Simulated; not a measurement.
Program: an electronic-structure code.

Input:

```yaml
crystal:
  lattice:
    - [5.804, 0.0, 0.0]
    - [-2.902, 5.026411, 0.0]
    - [0.0, 0.0, 17.2465]
  atoms:
    - { symbol: W, position: [0.0, 0.0, 0.0579828] }
    - { symbol: C, position: [0.33066705, 0.1613695, 0.12992012] }
    - { symbol: W, position: [-0.00182132, 0.00249189, 0.22139123] }
    - { symbol: C, position: [0.33570733, 0.17135021, 0.28089695] }
    - { symbol: W, position: [0.0, 0.5, 0.0579828] }
    - { symbol: C, position: [0.33091307, 0.665946, 0.13396856] }
    - { symbol: W, position: [0.00669128, 0.51340146, 0.22428498] }
    - { symbol: C, position: [0.37868658, 0.68355049, 0.29295177] }
    - { symbol: W, position: [0.5, 0.0, 0.0579828] }
    - { symbol: C, position: [0.8353391, 0.17067959, 0.13413157] }
    - { symbol: W, position: [0.50427702, 0.0024673, 0.2213988] }
    - { symbol: C, position: [0.84202147, 0.18418951, 0.28472664] }
    - { symbol: W, position: [0.5, 0.5, 0.0579828] }
    - { symbol: C, position: [0.83500507, 0.66593865, 0.13397412] }
    - { symbol: W, position: [0.4972746, 0.49455302, 0.21506128] }
    - { symbol: C, position: [0.80484564, 0.68358186, 0.29293832] }
    - { symbol: C, position: [0.57755188, 0.65518585, 0.34611471] }
    - { symbol: O, position: [0.54557038, 0.5910297, 0.4129567] }
basis:
  ecutwfc: 420.0
kpoints:
  mp_grid: { grid: [4, 4, 1] }
hamiltonian:
  xc: lda
  pseudopotentials: { kind: paw, paw: { folder: soft_1 } }
scf:
  occupations: { method: gaussian, width: 0.1 }
  lower_state_search: "off"
  max_iter: 2
neb:
  images: 5
  f_tol: 0.05
  initial_path: idpp
  max_iterations: 8
  constraints: [{ sites: [0, 4, 8, 12] }]
  final_atoms:
    - { symbol: W, position: [0.0, 0.0, 0.05798278] }
    - { symbol: C, position: [0.3286626, 0.15732521, 0.13378816] }
    - { symbol: W, position: [0.0048777, 0.00307607, 0.22426629] }
    - { symbol: C, position: [0.36175541, 0.22351082, 0.29503606] }
    - { symbol: W, position: [2.0e-08, 0.50000004, 0.05798278] }
    - { symbol: C, position: [0.32651852, 0.66995538, 0.13328886] }
    - { symbol: W, position: [0.00219601, 0.50439203, 0.22562581] }
    - { symbol: C, position: [0.371428, 0.65852656, 0.29377875] }
    - { symbol: W, position: [0.5, 0.0, 0.05798278] }
    - { symbol: C, position: [0.83354725, 0.16709451, 0.1393946] }
    - { symbol: W, position: [0.49819837, 0.00307607, 0.22426629] }
    - { symbol: C, position: [0.829404, 0.15880799, 0.30107241] }
    - { symbol: W, position: [0.50000002, 0.50000004, 0.05798278] }
    - { symbol: C, position: [0.84343686, 0.66995538, 0.13328886] }
    - { symbol: W, position: [0.50269166, 0.50538332, 0.20654232] }
    - { symbol: C, position: [0.78709856, 0.65852656, 0.29377875] }
    - { symbol: C, position: [0.50397271, 0.50794543, 0.32344133] }
    - { symbol: O, position: [-0.08478504, 0.33042991, 0.35092556] }
  order_check: true
```

Launched with:

```bash
$ dft run input.yaml --threads 4 --pin off --max-ram 10240MiB --backend cpu --events-out ev --progress --plain --runs-dir out
```

What does the program answer?

The calculation stopped without meeting its thresholds.

```
[...]
Error: did not converge after 2 iterations: dr2 = 1.68e2 (threshold 1.00e-7), under the density mixer `msr1`, which `scf.mixing.algorithm: auto` chose by the deck's other keys (type `scf.mixing.algorithm: msr1` to keep it); raise `scf.max_iter`, which need not help a stalled SCF, or adjust the mixing (`scf.mixing`) or, under a smearing, its width (`scf.occupations.width`, in either direction: another width is another result) — the other mixer that `auto` picks from is left to try …
```

Cost: the run behind this (18 atoms in its input, 2 SCF iterations) lasted 5.8 s of wall time on 4 threads of Arm Neoverse V2, with a peak memory of 1.2 GiB. The host was shared with other jobs. The program was a development build.
